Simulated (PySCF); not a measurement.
# C6H15Ga: a look at the electrons

For C6H15Ga, the scripts below analyse its density (charges, bond critical points, surface potential), localise its valence orbitals and measure its response to a uniform field.

The runs use PySCF 2.14.0; levels as typed in each script, gas phase, geometry from GFN2-xTB.

## 1. The starting structure

SMILES `CC[Ga](CC)CC`, 22 atoms, charge 0, spin multiplicity 1.

Bond lengths: C1–C2 1.531 Å, C1–H8 1.091 Å, C1–H9 1.091 Å, C1–H10 1.091 Å, C2–Ga3 2.078 Å, C2–H11 1.097 Å, C2–H12 1.097 Å, Ga3–C4 2.078 Å, Ga3–C6 2.077 Å, C4–C5 1.531 Å, C4–H13 1.097 Å, C4–H14 1.097 Å, C5–H15 1.091 Å, C5–H16 1.091 Å, C5–H17 1.091 Å, C6–C7 1.531 Å, C6–H18 1.097 Å, C6–H19 1.097 Å and more. Angles: C2–C1–H8 111.4°, C2–C1–H9 110.6°, C2–C1–H10 110.6°, H8–C1–H9 108.1°, H8–C1–H10 108.1°, H9–C1–H10 107.8°, C1–C2–Ga3 111.4°, C1–C2–H11 109.7°, C1–C2–H12 109.6°, Ga3–C2–H11 110.1°, Ga3–C2–H12 110.0°, H11–C2–H12 106.0°, C2–Ga3–C4 120.0°, C2–Ga3–C6 120.0°, C4–Ga3–C6 120.0°, Ga3–C4–C5 111.4°, Ga3–C4–H13 109.9°, Ga3–C4–H14 110.1° and more.

Coordinates:

```
C    -1.5107    2.5881    0.0249
C    -1.7751    1.0802   -0.0137
Ga    0.0004    0.0000   -0.0107
C    -0.0483   -2.0772   -0.0137
C    -1.4864   -2.6022    0.0249
C     1.8227    0.9970   -0.0137
C     2.9964    0.0141    0.0249
H    -2.4423    3.1566    0.0148
H    -0.9157    2.8963   -0.8365
H    -0.9581    2.8583    0.9263
H    -2.3934    0.7916    0.8457
H    -2.3630    0.8322   -0.9066
H     0.4604   -2.4623   -0.9066
H     0.5107   -2.4684    0.8457
H    -1.5130   -3.6932    0.0148
H    -1.9967   -2.2587    0.9263
H    -2.0508   -2.2409   -0.8365
H     1.8819    1.6767    0.8457
H     1.9018    1.6301   -0.9066
H     2.9541   -0.5997    0.9263
H     3.9545    0.5365    0.0148
H     2.9658   -0.6554   -0.8365
```

## 2. Density, bond paths and surface potential (PBE/6-311g**)

The input, input.py:

```python
import numpy as np
from pyscf import gto, scf, dft
from pyscf.scf import atom_ks, atom_hf
from scipy.linalg import block_diag

def solve(mol, dm0=None, hcore=None):
    mf = (dft.UKS if mol.spin else dft.RKS)(mol, xc='pbe')
    mf.grids.level = 3
    mf = mf.density_fit(auxbasis='def2-universal-jkfit')
    mf.conv_tol, mf.max_cycle = 1e-8, 80
    if hcore is not None:
        mf.get_hcore = lambda *args: hcore
    mf.kernel(dm0)
    if not mf.converged:
        mf = mf.newton().run(mf.mo_coeff, mf.mo_occ, max_cycle=30)
    assert mf.converged, 'SCF not converged'
    return mf

mol = gto.M(atom='''
C     -1.51074     2.58814     0.02491
C     -1.77510     1.08020    -0.01374
Ga     0.00040     0.00000    -0.01071
C     -0.04830    -2.07717    -0.01373
C     -1.48639    -2.60220     0.02491
C      1.82267     0.99697    -0.01373
C      2.99640     0.01406     0.02492
H     -2.44228     3.15665     0.01476
H     -0.91566     2.89632    -0.83654
H     -0.95806     2.85833     0.92630
H     -2.39339     0.79165     0.84569
H     -2.36299     0.83219    -0.90662
H      0.46044    -2.46230    -0.90662
H      0.51074    -2.46835     0.84569
H     -1.51296    -3.69319     0.01476
H     -1.99672    -2.25866     0.92630
H     -2.05081    -2.24094    -0.83654
H      1.88192     1.67670     0.84569
H      1.90184     1.63011    -0.90662
H      2.95405    -0.59967     0.92630
H      3.95452     0.53654     0.01477
H      2.96576    -0.65538    -0.83653
''', basis='6-311g**', charge=0, spin=0, verbose=4)
mf = solve(mol)
mf.analyze()
# spherically averaged free atoms, for the promolecule
atm = atom_ks.get_atm_nrks(mol, xc='pbe')
pro = block_diag(*[(atm[a[0]][2] * atm[a[0]][3]) @ atm[a[0]][2].T for a in mol._atom])
np.savez('result.npz', e=mf.e_tot, c=mf.mo_coeff, occ=mf.mo_occ, eps=mf.mo_energy, pro=pro, dip=mf.dip_moment(verbose=0), s2=mf.spin_square()[0])
```

Started as:

```console
$ OMP_NUM_THREADS=1 python input.py
```

The log of the run:

```text
[ENV] PYSCF_TMPDIR <dir>
[ENV] PYSCF_MAX_MEMORY 1650
[INPUT] verbose = 4
[INPUT] num. atoms = 22
[INPUT] num. electrons = 82
[INPUT] charge = 0
[INPUT] spin (= nelec alpha-beta = 2S) = 0
[INPUT] symmetry False subgroup None
[INPUT] Mole.unit = angstrom
[INPUT] Symbol           X                Y                Z      unit          X                Y                Z       unit  Magmom
[INPUT]  1 C     -1.510740000000   2.588140000000   0.024910000000 AA   -2.854884845425   4.890875772032   0.047073077763 Bohr   0.0
[INPUT]  2 C     -1.775100000000   1.080200000000  -0.013740000000 AA   -3.354452843715   2.041282159755  -0.025964836952 Bohr   0.0
[INPUT]  3 Ga     0.000400000000   0.000000000000  -0.010710000000 AA    0.000755890450   0.000000000000  -0.020238966794 Bohr   0.0
[INPUT]  4 C     -0.048300000000  -2.077170000000  -0.013730000000 AA   -0.091273771816  -3.925282414163  -0.025945939690 Bohr   0.0
[INPUT]  5 C     -1.486390000000  -2.602200000000   0.024910000000 AA   -2.808870014292  -4.917445321343   0.047073077763 Bohr   0.0
[INPUT]  6 C      1.822670000000   0.996970000000  -0.013730000000 AA    3.444347115461   1.884000254408  -0.025945939690 Bohr   0.0
[INPUT]  7 C      2.996400000000   0.014060000000   0.024920000000 AA    5.662375359647   0.026569549311   0.047091975024 Bohr   0.0
[INPUT]  8 H     -2.442280000000   3.156650000000   0.014760000000 AA   -4.615240319503   5.965203971108   0.027892357599 Bohr   0.0
[INPUT]  9 H     -0.915660000000   2.896320000000  -0.836540000000 AA   -1.730346623219   5.473251569100  -1.580831492244 Bohr   0.0
[INPUT] 10 H     -0.958060000000   2.858330000000   0.926300000000 AA   -1.810471010901   5.401460873628   1.750453309185 Bohr   0.0
[INPUT] 11 H     -2.393390000000   0.791650000000   0.845690000000 AA   -4.522851609273   1.496001686512   1.598122486283 Bohr   0.0
[INPUT] 12 H     -2.362990000000   0.832190000000  -0.906620000000 AA   -4.465403935086   1.572611183602  -1.713263499053 Bohr   0.0
[INPUT] 13 H      0.460440000000  -2.462300000000  -0.906620000000 AA    0.870105496795  -4.653072636517  -1.713263499053 Bohr   0.0
[INPUT] 14 H      0.510740000000  -2.468350000000   0.845690000000 AA    0.965158720860  -4.664505479570   1.598122486283 Bohr   0.0
[INPUT] 15 H     -1.512960000000  -3.693190000000   0.014760000000 AA   -2.859080037422  -6.979117625982   0.027892357599 Bohr   0.0
[INPUT] 16 H     -1.996720000000  -2.258660000000   0.926300000000 AA   -3.773253947442  -4.268248808510   1.750453309185 Bohr   0.0
[INPUT] 17 H     -2.050810000000  -2.240940000000  -0.836540000000 AA   -3.875469233519  -4.234762861583  -1.580831492244 Bohr   0.0
[INPUT] 18 H      1.881920000000   1.676700000000   0.845690000000 AA    3.556313388341   3.168503793058   1.598122486283 Bohr   0.0
[INPUT] 19 H      1.901840000000   1.630110000000  -0.906620000000 AA    3.593956732743   3.080461452915  -1.713263499053 Bohr   0.0
[INPUT] 20 H      2.954050000000  -0.599670000000   0.926300000000 AA    5.582345458271  -1.133212065118   1.750453309185 Bohr   0.0
[INPUT] 21 H      3.954520000000   0.536540000000   0.014770000000 AA    7.472959754115   1.013913654874   0.027911254860 Bohr   0.0
[INPUT] 22 H      2.965760000000  -0.655380000000  -0.836530000000 AA    5.604474151190  -1.238488707517  -1.580812594982 Bohr   0.0

nuclear repulsion = 534.744315278841
number of shells = 126
number of NR pGTOs = 390
number of NR cGTOs = 242
basis = 6-311g**
ecp = {}

******** <class 'pyscf.df.df_jk.DFRKS'> ********
method = DFRKS
initial guess = minao
damping factor = 0
level_shift factor = 0
DIIS = <class 'pyscf.scf.diis.CDIIS'>
diis_start_cycle = 1
diis_space = 8
diis_damp = 0
SCF conv_tol = 1e-08
SCF conv_tol_grad = None
SCF max_cycles = 80
direct_scf = False
XC library pyscf.dft.libxc version 7.0.0
    S. Lehtola, C. Steigemann, M. J.T. Oliveira, and M. A.L. Marques.,  SoftwareX 7, 1–5 (2018)
XC functionals = pbe
    J. P. Perdew, K. Burke, and M. Ernzerhof.,  Phys. Rev. Lett. 77, 3865 (1996)
    J. P. Perdew, K. Burke, and M. Ernzerhof.,  Phys. Rev. Lett. 78, 1396 (1997)
    J. P. Perdew, K. Burke, and M. Ernzerhof.,  Phys. Rev. Lett. 77, 3865 (1996)
    J. P. Perdew, K. Burke, and M. Ernzerhof.,  Phys. Rev. Lett. 78, 1396 (1997)
radial grids:
    Treutler-Ahlrichs [JCP 102, 346 (1995); DOI:10.1063/1.469408] (M4) radial grids

becke partition: Becke, JCP 88, 2547 (1988); DOI:10.1063/1.454033
pruning grids: <function nwchem_prune at 0x77e199067600>
grids dens level: 3
symmetrized grids: False
atomic radii adjust function: <function treutler_atomic_radii_adjust at 0x77e199067ba0>
small_rho_cutoff = 0
Set gradient conv threshold to 0.0001
Initial guess from minao.
tot grids = 252736
init E= -2160.09496285535
  HOMO = -0.292949258664494  LUMO = -0.0820301127192883  gap/eV = 5.73940
cycle= 1 E= -2161.56848714554  delta_E= -1.47  |g|= 2.08  |ddm|= 3.49
  HOMO = -0.135823661215694  LUMO = -0.0676773510010705  gap/eV = 1.85436
cycle= 2 E= -2160.92573128353  delta_E= 0.643  |g|= 2.64  |ddm|= 2.33
  HOMO = -0.214718935889896  LUMO = -0.0494433841194361  gap/eV = 4.49738
cycle= 3 E= -2161.85313345748  delta_E= -0.927  |g|= 0.567  |ddm|= 1.87
  HOMO = -0.213105917452508  LUMO = -0.0647345950570459  gap/eV = 4.03739
cycle= 4 E= -2161.89380404155  delta_E= -0.0407  |g|= 0.0888  |ddm|= 0.356
  HOMO = -0.204868380179743  LUMO = -0.0578034653540145  gap/eV = 4.00184
cycle= 5 E= -2161.89529262919  delta_E= -0.00149  |g|= 0.0386  |ddm|= 0.0963
  HOMO = -0.206038620151195  LUMO = -0.0582344928472371  gap/eV = 4.02196
cycle= 6 E= -2161.89558987911  delta_E= -0.000297  |g|= 0.00697  |ddm|= 0.024
  HOMO = -0.206357894728263  LUMO = -0.0589087524771175  gap/eV = 4.01230
cycle= 7 E= -2161.89560389359  delta_E= -1.4e-05  |g|= 0.00135  |ddm|= 0.00951
  HOMO = -0.206357717431512  LUMO = -0.0588267531765979  gap/eV = 4.01452
cycle= 8 E= -2161.89560438163  delta_E= -4.88e-07  |g|= 0.000313  |ddm|= 0.00161
  HOMO = -0.206363537088721  LUMO = -0.0588264583668572  gap/eV = 4.01469
cycle= 9 E= -2161.89560439325  delta_E= -1.16e-08  |g|= 0.0002  |ddm|= 0.000367
  HOMO = -0.206363649698835  LUMO = -0.0588340647550545  gap/eV = 4.01448
cycle= 10 E= -2161.89560440345  delta_E= -1.02e-08  |g|= 2.94e-05  |ddm|= 0.000197
  HOMO = -0.206366133495993  LUMO = -0.0588346180726327  gap/eV = 4.01454
cycle= 11 E= -2161.89560440367  delta_E= -2.17e-10  |g|= 1.01e-05  |ddm|= 3.15e-05
  HOMO = -0.206363011177405  LUMO = -0.058833000488102  gap/eV = 4.01450
Extra cycle  E= -2161.8956044036  delta_E= 6.64e-11  |g|= 1.83e-05  |ddm|= 2.49e-05
converged SCF energy = -2161.8956044036
**** SCF Summaries ****
Total Energy =                       -2161.895604403599009
Nuclear Repulsion Energy =             534.744315278840531
One-electron Energy =                -4066.740827105249991
Two-electron Energy =                 1370.100907422810451
Two-electron Coulomb Energy =         1482.681195374707386
DFT Exchange-Correlation Energy =     -112.580287951896864
HOMO-LUMO gap [eV] =                     4.014496070401345
**** MO energy ****
MO #1   energy= -370.888568825502  occ= 2
MO #2   energy= -45.2995640413211  occ= 2
MO #3   energy= -40.1448958020355  occ= 2
MO #4   energy= -40.1398598392285  occ= 2
MO #5   energy= -40.1398565659452  occ= 2
MO #6   energy= -9.86268474796634  occ= 2
MO #7   energy= -9.86265587456422  occ= 2
MO #8   energy= -9.86262536156841  occ= 2
MO #9   energy= -9.86227864436285  occ= 2
MO #10  energy= -9.86224243471141  occ= 2
MO #11  energy= -9.86222856177261  occ= 2
MO #12  energy= -5.23645612592691  occ= 2
MO #13  energy= -3.57156247055762  occ= 2
MO #14  energy= -3.55780660056857  occ= 2
MO #15  energy= -3.55779904132527  occ= 2
MO #16  energy= -0.704549944649091 occ= 2
MO #17  energy= -0.6965750538106   occ= 2
MO #18  energy= -0.6965705616342   occ= 2
MO #19  energy= -0.694356476303586 occ= 2
MO #20  energy= -0.694335534690037 occ= 2
MO #21  energy= -0.670567460252577 occ= 2
MO #22  energy= -0.663618267682343 occ= 2
MO #23  energy= -0.663587514288581 occ= 2
MO #24  energy= -0.536282173569947 occ= 2
MO #25  energy= -0.531858739519765 occ= 2
MO #26  energy= -0.531808786586424 occ= 2
MO #27  energy= -0.387996989883207 occ= 2
MO #28  energy= -0.386631593706354 occ= 2
MO #29  energy= -0.381420006834419 occ= 2
MO #30  energy= -0.381378003490527 occ= 2
MO #31  energy= -0.364373752272082 occ= 2
MO #32  energy= -0.364328789327168 occ= 2
MO #33  energy= -0.318977977658043 occ= 2
MO #34  energy= -0.312388309888055 occ= 2
MO #35  energy= -0.312341441489709 occ= 2
MO #36  energy= -0.301410227554793 occ= 2
MO #37  energy= -0.295050455094393 occ= 2
MO #38  energy= -0.295006490590004 occ= 2
MO #39  energy= -0.293567765280924 occ= 2
MO #40  energy= -0.206474750959528 occ= 2
MO #41  energy= -0.206363011177405 occ= 2
MO #42  energy= -0.058833000488102 occ= 0
MO #43  energy= -0.00805965556215582 occ= 0
...
pop of  20 H 2py          0.00024
pop of  20 H 2pz          0.00006
pop of  21 H 1s           0.88552
pop of  21 H 2s           0.00423
pop of  21 H 3s           0.00244
pop of  21 H 2px          0.00007
pop of  21 H 2py          0.00030
pop of  21 H 2pz          0.00041
 ** Mulliken atomic charges  **
charge of    0C =     -0.32988
charge of    1C =     -0.38534
charge of    2Ga =      0.50060
charge of    3C =     -0.38540
charge of    4C =     -0.32987
charge of    5C =     -0.38543
charge of    6C =     -0.32987
charge of    7H =      0.10989
charge of    8H =      0.10701
charge of    9H =      0.10676
charge of   10H =      0.11221
charge of   11H =      0.11244
charge of   12H =      0.11245
charge of   13H =      0.11223
charge of   14H =      0.10990
charge of   15H =      0.10678
charge of   16H =      0.10703
charge of   17H =      0.11228
charge of   18H =      0.11250
charge of   19H =      0.10678
charge of   20H =      0.10990
charge of   21H =      0.10703
Dipole moment(X, Y, Z, Debye):  0.00412, -0.00007, -0.00498
Spherically averaged atomic KS for {'Ga', 'C', 'H'}

******** <class 'pyscf.scf.atom_ks.AtomSphAverageRKS'> ********
method = AtomSphAverageRKS
initial guess = vsap
damping factor = 0
level_shift factor = 0
diis_start_cycle = 1
diis_space = 12
SCF conv_tol = 1e-09
SCF conv_tol_grad = None
SCF max_cycles = 50
direct_scf = True
direct_scf_tol = 1e-13
XC library pyscf.dft.libxc version 7.0.0
    S. Lehtola, C. Steigemann, M. J.T. Oliveira, and M. A.L. Marques.,  SoftwareX 7, 1–5 (2018)
XC functionals = pbe
    J. P. Perdew, K. Burke, and M. Ernzerhof.,  Phys. Rev. Lett. 77, 3865 (1996)
    J. P. Perdew, K. Burke, and M. Ernzerhof.,  Phys. Rev. Lett. 78, 1396 (1997)
    J. P. Perdew, K. Burke, and M. Ernzerhof.,  Phys. Rev. Lett. 77, 3865 (1996)
    J. P. Perdew, K. Burke, and M. Ernzerhof.,  Phys. Rev. Lett. 78, 1396 (1997)
radial grids:
    Treutler-Ahlrichs [JCP 102, 346 (1995); DOI:10.1063/1.469408] (M4) radial grids

becke partition: Becke, JCP 88, 2547 (1988); DOI:10.1063/1.454033
pruning grids: <function nwchem_prune at 0x77e199067600>
grids dens level: 3
symmetrized grids: False
atomic radii adjust function: <function treutler_atomic_radii_adjust at 0x77e199067ba0>
User specified grid scheme (100, 434)
small_rho_cutoff = 0
Set gradient conv threshold to 3.16228e-05
tot grids = 24752
init E= 497.032074573736
cycle= 1 E= 497.014952300246  delta_E= -0.0171  |g|=    0  |ddm|= 0.558
cycle= 2 E= 497.009241102297  delta_E= -0.00571  |g|=    0  |ddm|= 0.356
cycle= 3 E= 497.003632175663  delta_E= -0.00561  |g|=    0  |ddm|= 0.178
cycle= 4 E= 497.003505914243  delta_E= -0.000126  |g|=    0  |ddm|= 0.0521
cycle= 5 E= 497.003387395939  delta_E= -0.000119  |g|=    0  |ddm|= 0.0261
cycle= 6 E= 497.003384604487  delta_E= -2.79e-06  |g|=    0  |ddm|= 0.00772
cycle= 7 E= 497.003382004546  delta_E= -2.6e-06  |g|=    0  |ddm|= 0.00386
cycle= 8 E= 497.003381942754  delta_E= -6.18e-08  |g|=    0  |ddm|= 0.00115
cycle= 9 E= 497.00338188527  delta_E= -5.75e-08  |g|=    0  |ddm|= 0.000574
cycle= 10 E= 497.003381883902  delta_E= -1.37e-09  |g|=    0  |ddm|= 0.000171
cycle= 11 E= 497.003381882594  delta_E= -1.31e-09  |g|=    0  |ddm|= 6.1e-05
cycle= 12 E= 497.003381882573  delta_E= -2.11e-11  |g|=    0  |ddm|= 6.07e-06
Extra cycle  E= 497.003381882572  delta_E= -1.59e-12  |g|=    0  |ddm|= 5.88e-06
Atomic HF for atom  C  converged. SCF energy = 497.003381882572

******** <class 'pyscf.scf.atom_ks.AtomSphAverageRKS'> ********
method = AtomSphAverageRKS
initial guess = vsap
damping factor = 0
level_shift factor = 0
diis_start_cycle = 1
diis_space = 12
SCF conv_tol = 1e-09
SCF conv_tol_grad = None
SCF max_cycles = 50
direct_scf = True
direct_scf_tol = 1e-13
XC library pyscf.dft.libxc version 7.0.0
    S. Lehtola, C. Steigemann, M. J.T. Oliveira, and M. A.L. Marques.,  SoftwareX 7, 1–5 (2018)
XC functionals = pbe
    J. P. Perdew, K. Burke, and M. Ernzerhof.,  Phys. Rev. Lett. 77, 3865 (1996)
    J. P. Perdew, K. Burke, and M. Ernzerhof.,  Phys. Rev. Lett. 78, 1396 (1997)
    J. P. Perdew, K. Burke, and M. Ernzerhof.,  Phys. Rev. Lett. 77, 3865 (1996)
    J. P. Perdew, K. Burke, and M. Ernzerhof.,  Phys. Rev. Lett. 78, 1396 (1997)
radial grids:
    Treutler-Ahlrichs [JCP 102, 346 (1995); DOI:10.1063/1.469408] (M4) radial grids

becke partition: Becke, JCP 88, 2547 (1988); DOI:10.1063/1.454033
pruning grids: <function nwchem_prune at 0x77e199067600>
grids dens level: 3
symmetrized grids: False
atomic radii adjust function: <function treutler_atomic_radii_adjust at 0x77e199067ba0>
User specified grid scheme (100, 434)
small_rho_cutoff = 0
Set gradient conv threshold to 3.16228e-05
tot grids = 23144
init E= -1389.67891481886
cycle= 1 E= -1389.61085874006  delta_E= 0.0681  |g|=    0  |ddm|= 0.618
cycle= 2 E= -1389.26669833089  delta_E= 0.344  |g|=    0  |ddm|= 1.21
cycle= 3 E= -1389.70110234712  delta_E= -0.434  |g|=    0  |ddm|= 0.612
cycle= 4 E= -1389.71623901942  delta_E= -0.0151  |g|=    0  |ddm|= 0.304
cycle= 5 E= -1389.72432907946  delta_E= -0.00809  |g|=    0  |ddm|= 0.164
cycle= 6 E= -1389.72413415691  delta_E= 0.000195  |g|=    0  |ddm|= 0.0836
cycle= 7 E= -1389.72520377667  delta_E= -0.00107  |g|=    0  |ddm|= 0.0413
cycle= 8 E= -1389.72519843481  delta_E= 5.34e-06  |g|=    0  |ddm|= 0.00614
cycle= 9 E= -1389.72520601785  delta_E= -7.58e-06  |g|=    0  |ddm|= 0.00294
cycle= 10 E= -1389.72520612142  delta_E= -1.04e-07  |g|=    0  |ddm|= 0.00152
cycle= 11 E= -1389.72520637721  delta_E= -2.56e-07  |g|=    0  |ddm|= 0.000724
cycle= 12 E= -1389.72520637267  delta_E= 4.54e-09  |g|=    0  |ddm|= 0.000157
cycle= 13 E= -1389.72520637887  delta_E= -6.19e-09  |g|=    0  |ddm|= 0.000136
cycle= 14 E= -1389.72520637942  delta_E= -5.55e-10  |g|=    0  |ddm|= 2.8e-05
Extra cycle  E= -1389.72520637941  delta_E= 1.36e-11  |g|=    0  |ddm|= 1.08e-05
Atomic HF for atom  Ga  converged. SCF energy = -1389.72520637941

******** <class 'pyscf.scf.atom_ks.AtomSphAverageRKS'> ********
method = AtomSphAverageRKS
initial guess = vsap
damping factor = 0
level_shift factor = 0
diis_start_cycle = 1
diis_space = 12
SCF conv_tol = 1e-09
SCF conv_tol_grad = None
SCF max_cycles = 50
direct_scf = True
direct_scf_tol = 1e-13
XC library pyscf.dft.libxc version 7.0.0
    S. Lehtola, C. Steigemann, M. J.T. Oliveira, and M. A.L. Marques.,  SoftwareX 7, 1–5 (2018)
XC functionals = pbe
    J. P. Perdew, K. Burke, and M. Ernzerhof.,  Phys. Rev. Lett. 77, 3865 (1996)
    J. P. Perdew, K. Burke, and M. Ernzerhof.,  Phys. Rev. Lett. 78, 1396 (1997)
    J. P. Perdew, K. Burke, and M. Ernzerhof.,  Phys. Rev. Lett. 77, 3865 (1996)
    J. P. Perdew, K. Burke, and M. Ernzerhof.,  Phys. Rev. Lett. 78, 1396 (1997)
radial grids:
    Treutler-Ahlrichs [JCP 102, 346 (1995); DOI:10.1063/1.469408] (M4) radial grids

becke partition: Becke, JCP 88, 2547 (1988); DOI:10.1063/1.454033
pruning grids: <function nwchem_prune at 0x77e199067600>
grids dens level: 3
symmetrized grids: False
atomic radii adjust function: <function treutler_atomic_radii_adjust at 0x77e199067ba0>
User specified grid scheme (100, 434)
small_rho_cutoff = 0
Set gradient conv threshold to 3.16228e-05
tot grids = 26240
init E= 534.300390191159
cycle= 1 E= 534.286344268988  delta_E= -0.014  |g|=    0  |ddm|= 0.336
cycle= 2 E= 534.285964685255  delta_E= -0.00038  |g|=    0  |ddm|= 0.0519
cycle= 3 E= 534.285950557155  delta_E= -1.41e-05  |g|=    0  |ddm|= 0.0103
cycle= 4 E= 534.285950050752  delta_E= -5.06e-07  |g|=    0  |ddm|= 0.00193
cycle= 5 E= 534.285950032462  delta_E= -1.83e-08  |g|=    0  |ddm|= 0.000367
cycle= 6 E= 534.285950031802  delta_E= -6.6e-10  |g|=    0  |ddm|= 6.97e-05
Extra cycle  E= 534.285950031778  delta_E= -2.38e-11  |g|=    0  |ddm|= 1.32e-05
Atomic HF for atom  H  converged. SCF energy = 534.285950031778
```

Run time: 39 s. Hardware: 1 thread of AMD EPYC 9R45 (Zen 5), shared host; peak memory 0.83 GiB.

The free atoms at the end serve only for the promolecule density; their printed energies are not used.

(Continued in part 2 of 3.)
